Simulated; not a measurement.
A run of the program:

The input input.yaml:

```yaml
crystal:
  lattice:
    - [4.0073, 0.0, 0.0]
    - [0.0, 4.0073, 0.0]
    - [0.0, 0.0, 8.0146]
  atoms:
    - { symbol: Ba, position: [0.57741183, 0.59500232, 0.23992172] }
    - { symbol: Ba, position: [0.51332394, 0.4560751, 0.76364779] }
    - { symbol: Ti, position: [0.03541446, 0.99821346, 0.01323765] }
    - { symbol: Ti, position: [0.94998822, 0.97116865, 0.51852723] }
    - { symbol: O, position: [0.56907321, 0.92562621, 0.97977337] }
    - { symbol: O, position: [0.42932898, 0.96655177, 0.50052582] }
    - { symbol: O, position: [0.96890201, 0.59557335, 0.98414811] }
    - { symbol: O, position: [0.95413175, 0.46285961, 0.52367077] }
    - { symbol: O, position: [0.96184641, 0.01024514, 0.22399392] }
    - { symbol: O, position: [0.04057919, 0.0186844, 0.75255361] }
hamiltonian:
  xc: lda
  pseudopotentials: { kind: paw }
kpoints:
  mp_grid: { grid: [7, 7, 4] }
  band_path:
    path:
      - [[0.0, 0.0, 0.0], [0.0, 0.5, 0.0], [0.5, 0.5, 0.0], [0.0, 0.0, 0.0], [0.0, 0.0, 0.5], [0.0, 0.5, 0.5], [0.5, 0.5, 0.5], [0.0, 0.0, 0.5]]
      - [[0.0, 0.5, 0.0], [0.0, 0.5, 0.5]]
      - [[0.5, 0.5, 0.0], [0.5, 0.5, 0.5]]
    npoints: 10
scf:
  occupations: { method: fermi_dirac, width: 0.05 }
  n_extra_bands: 25
output:
  forces: true
  stress: true
  eigenvalues: true
  fatbands: true
```

Potentials or basis: built-in PAW.

Command:

```sh
$ dft run input.yaml --threads 4 --pin off --max-ram 11264MiB --backend cpu --events-out ev --progress --plain --runs-dir out
```

Hardware: 4 threads of Arm Neoverse V2, with other jobs on the host.

Estimate the wall time of this run.

Wall time 47 s on 4 threads of Arm Neoverse V2, with other jobs on the host, peak memory 0.9 GiB. Counts: scf iterations 7, plane waves 2475, k points 99, bands 65.
